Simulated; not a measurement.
**CH₃Ge (doublet): one geometry, many settings at twist about Ge1–C2 = 62.4°**

What do other methods and options give for CH₃Ge (doublet) at this geometry, and how long do they take?

Method: the settings change from run to run; program: unnamed code, Gaussian basis.

16 further runs of the same task are left out: 1 for a mislabelled method, 14 that didn't finish, 1 set aside as unsound or not needed.

## 1. What is computed

The geometry derives from a PBE0/def2-TZVP stationary point (not a proven minimum). One half is turned about the bond named; the halves are rigid. No spin-orbit coupling is included. The filled d shell of Ge may be among the frozen orbitals whatever the setting's name suggests; the logs give the count.

5 atoms, charge 0, spin multiplicity 2.

Atoms are counted from 1 here; the program's logs count them from 0.

Bond lengths: Ge1–C2 1.750 Å, Ge1–H3 1.529 Å, Ge1–H4 1.522 Å, C2–H5 1.077 Å. Angles: C2–Ge1–H3 123.1°, C2–Ge1–H4 120.6°, H3–Ge1–H4 116.3°, Ge1–C2–H5 152.0°.

## 2. HF/def2-SVP

in.yaml reads:

```yaml
crystal:
  periodic: [false, false, false]
  atoms:
    - {symbol: Ge, position_ang: [-0.005145, 0.012337, 0.252064]}
    - {symbol: C, position_ang: [-0.005145, -0.089559, -1.495423]}
    - {symbol: H, position_ang: [-0.005145, 1.339391, 1.010824]}
    - {symbol: H, position_ang: [-0.005145, -1.249921, 1.102157]}
    - {symbol: H, position_ang: [0.442349, 0.088593, -2.459063]}
basis:
  gaussian: {orbitals: def2-SVP}
magnetization: {spin_polarized: false, initial_magnetization: 1}
hamiltonian: {xc: hf}
scf: {lower_state_search: full}
output: {orbitals: {seedname: orbitals}}
```

Run with:

```bash
$ dft run in.yaml --threads 1 --pin off --events-out ev --progress --plain --max-ram 2393MiB
```

The program printed:

```text
Functional definition: HF
  name "HF"
  cite "Fock, Z. Phys. 61, 126 (1930) doi:10.1007/BF01340294"
  parent pbe
  exchange = exact_x
  correlation = 0
617 factors; integrals over basis functions are off by at most 1.1e-3 eV
mean field evaluation 1: about -57537.5077 eV, gradient 2.1e1 eV
mean field evaluation 2: about -57537.5087 eV, gradient 2.1e1 eV
mean field evaluation 4: about -57539.4533 eV, gradient 2.8e0 eV
mean field evaluation 8: about -57539.5060 eV, gradient 1.8e-1 eV
mean field evaluation 16: about -57539.0427 eV, gradient 3.0e0 eV
mean field evaluation 32: about -57539.2994 eV, gradient 1.5e0 eV
mean field evaluation 64: about -57539.5048 eV, gradient 1.9e-1 eV
mean field evaluation 96: about -57539.5069 eV, gradient 1.9e-5 eV
mean field -57539.50690992 eV, -2114.5378772611 hartree, gradient 1.7e-5 eV, S^2 0.750000; 5 other end points of the search recorded, 0 dependent functions left out
reference -57539.50690992 eV, -2114.5378772611 hartree; 21, 20 occupied and 40, 41 virtual orbitals, 617 factors
Total energy: -57539.50690992 eV, -2114.5378772611 hartree
```

Run time: 1.8 s. Hardware: 1 thread of Arm Neoverse V1, shared host.

## 3. HF/STO-3G

Edit in.yaml of step 2 so:

```diff
@@ -9,6 +9,6 @@
 basis:
-  gaussian: {orbitals: def2-SVP}
+  gaussian: {orbitals: STO-3G}
 magnetization: {spin_polarized: false, initial_magnetization: 1}
 hamiltonian: {xc: hf}
-scf: {lower_state_search: full}
+accuracy: high
 output: {orbitals: {seedname: orbitals}}
```

Launched as before.

The program printed:

```text
Functional definition: HF
  name "HF"
  cite "Fock, Z. Phys. 61, 126 (1930) doi:10.1007/BF01340294"
  parent pbe
  exchange = exact_x
  correlation = 0
379 factors; integrals over basis functions are off by at most 3.5e-9 eV
mean field evaluation 1: about -56890.6139 eV, gradient 1.3e1 eV
mean field evaluation 2: about -56890.6354 eV, gradient 1.3e1 eV
mean field evaluation 4: about -56891.6114 eV, gradient 1.7e0 eV
mean field evaluation 8: about -56891.6366 eV, gradient 5.2e-2 eV
mean field -56891.63667455 eV, -2090.7290852533 hartree, gradient 2.0e-8 eV, S^2 0.750000; 0 other end points of the search recorded, 0 dependent functions left out
reference -56891.63667455 eV, -2090.7290852533 hartree; 21, 20 occupied and 5, 6 virtual orbitals, 379 factors
Total energy: -56891.63667455 eV, -2090.7290852533 hartree
```

Run time: 0.21 s. Hardware: 1 thread of Arm Neoverse V1, shared host.

## 4. MP2 on UHF/def2-mTZVP

Edit in.yaml of step 3 so:

```diff
@@ -9,6 +9,4 @@
 basis:
-  gaussian: {orbitals: STO-3G}
-magnetization: {spin_polarized: false, initial_magnetization: 1}
-hamiltonian: {xc: hf}
-accuracy: high
-output: {orbitals: {seedname: orbitals}}
+  gaussian: {orbitals: def2-mTZVP}
+magnetization: {spin_polarized: true, initial_magnetization: 1}
+correlation: {method: mp2, electrons: outside_noble_gas}
```

Same command.

The program printed, shortened:

```text
Functional definition: HF
  name "HF"
  cite "Fock, Z. Phys. 61, 126 (1930) doi:10.1007/BF01340294"
  parent pbe
[...]
622 factors; integrals over basis functions are off by at most 1.2e-3 eV
[...]
mean field -57548.15904751 eV, -2114.8558374529 hartree, gradient 4.1e-6 eV, S^2 1.340264; 4 other end points of the search recorded, 0 dependent functions left out
15 core orbitals not correlated: weight in the atoms' cores, before any rotation towards them, 0.998 or more for the frozen orbitals, at most 0.002 for the correlated occupied ones
reference -57548.15904751 eV, -2114.8558374529 hartree; 6, 5 occupied and 43, 44 virtual orbitals, 622 factors
second order -4.55396782 eV of doubles, -0.00000000 eV of singles
Total energy: -57552.71301533 eV, -2115.0231926834 hartree
```

Wall time 2.4 s (1 thread of Arm Neoverse V1, shared host).

From the report: ⟨S²⟩ of the determinant 1.340 (pure doublet: 0.75). The determinant is far from a pure spin state, so its energy mixes those of several spin states (harmless only where they are near-degenerate, as at dissociation).

## 5. CCSD on ROHF/cc-pVDZ

Edit in.yaml of step 4 so:

```diff
@@ -9,4 +9,5 @@
 basis:
-  gaussian: {orbitals: def2-mTZVP}
-magnetization: {spin_polarized: true, initial_magnetization: 1}
-correlation: {method: mp2, electrons: outside_noble_gas}
+  gaussian: {orbitals: cc-pVDZ}
+magnetization: {spin_polarized: false, initial_magnetization: 1}
+correlation: {method: ccsd, electrons: outside_noble_gas, diis_vectors: 4}
+scf: {lower_state_search: light}
```

Same command.

The program printed, shortened:

```text
Functional definition: HF
  name "HF"
  cite "Fock, Z. Phys. 61, 126 (1930) doi:10.1007/BF01340294"
  parent pbe
[...]
590 factors; integrals over basis functions are off by at most 1.0e-3 eV
[...]
mean field -57546.66625762 eV, -2114.8009784361 hartree, gradient 2.2e-6 eV, S^2 0.750000; 5 other end points of the search recorded, 0 dependent functions left out
[...]
determinant -57546.66625762 eV, -2114.8009784361 hartree, with singles and doubles -57553.42507540 eV, -2115.0493604084 hartree
determinant -57545.10942645 eV, -2114.7437659458 hartree, with singles and doubles -57551.53233599 eV, -2114.9798035181 hartree
determinant -57543.87673468 eV, -2114.6984653590 hartree, with singles and doubles -57550.15977625 eV, -2114.9293628777 hartree
determinant -57546.57823942 eV, -2114.7977438270 hartree, with singles and doubles -57553.41932368 eV, -2115.0491490363 hartree
determinant -57546.57823942 eV, -2114.7977438270 hartree, with singles and doubles -57553.42219674 eV, -2115.0492546196 hartree
determinant -57546.66625762 eV, -2114.8009784361 hartree, with singles and doubles -57553.42739592 eV, -2115.0494456857 hartree
unrestricted determinant -57547.24963909 eV, -2114.8224173097 hartree, S^2 1.3334
15 core orbitals not correlated: weight in the atoms' cores, before any rotation towards them, 0.999 or more for the frozen orbitals, at most 0.001 for the correlated occupied ones
reference -57546.66625762 eV, -2114.8009784361 hartree; 6, 5 occupied and 35, 36 virtual orbitals, 590 factors
second order -5.71053139 eV of doubles, -0.06800180 eV of singles
cycle   1  -6.76113917 eV  change   -8.7e-7 eV  update   3.1e-6
Total energy: -57553.42739679 eV, -2115.0494457177 hartree
```

Wall time 10 s (1 thread of Arm Neoverse V1, shared host).

From the report: correlation -6.7611 eV; T1 0.031; largest double amplitude 0.16.

## 6. The runs in one table

Where basis and cores are those of an earlier RCCSDT(Q)/cc-pVDZ run (-57553.7416 eV), and the state is the same kind, the miss against it is given.

```csv
level,correlated,functions,energy (eV),from RCCSDT(Q) (meV),time
HF/def2-SVP,,61,-57539.5069,,1.8 s
HF/STO-3G,,26,-56891.6367,,0.21 s
MP2 on UHF/def2-mTZVP,outside noble gas,64,-57552.7130,,2.4 s
CCSD on ROHF/cc-pVDZ,outside noble gas,56,-57553.4274,314.3,10 s
```

## 7. Results

| quantity | value |
| --- | --- |
| runs | 4 |
| quickest | HF/STO-3G, 0.21 s |
| slowest | CCSD on ROHF/cc-pVDZ, 10 s |

**Reading.** Total energies in different bases, with other cores or another treatment of relativity can't be set against each other. CCSD on ROHF/cc-pVDZ took 48 times as long as HF/STO-3G; the jobs differ in more than the method.
